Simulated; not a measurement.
The system is TaO3.

```
Ta O
1.0
     3.96034    0.00000    0.00000
     0.00000    3.96034    0.00000
     0.00000    0.00000    3.96034
Ta O
1 3
Cartesian
  1.9802 1.9802 1.9802
  1.9802 0.0000 1.9802
  1.9802 1.9802 0.0000
  0.0000 1.9802 1.9802
```

The cell comes from a database or a generator and needn't be the stable form of this composition.

Program: an electronic-structure code. Alike in all runs: task band structure; potentials or basis built-in PAW; cell as given; smearing fermi-dirac 0.05 eV. Hardware: 2 threads of AMD EPYC 7R13 Processor (Zen 3), on a shared host.

Problem. Order these runs on this cell by their wall time, lowest first.
A. level r2SCAN; spin off; k mesh 7 × 7 × 7; cutoff (eV) 500; points for each segment of the path 14
B. level HSE06; spin off; k mesh 6 × 6 × 6; cutoff (eV) 420; points for each segment of the path 4
C. level PBEsol; spin SOC, no magnetisation; k mesh 7 × 7 × 7; cutoff (eV) 420; points for each segment of the path 14

Solution. A (4.4 s), C (17 s), B (42 s).

Caveats: an odd number of electrons without spin polarisation forces a metal (some runs); a magnetic or distorted state may lie lower (some runs).

Not every run made on this cell is shown here.
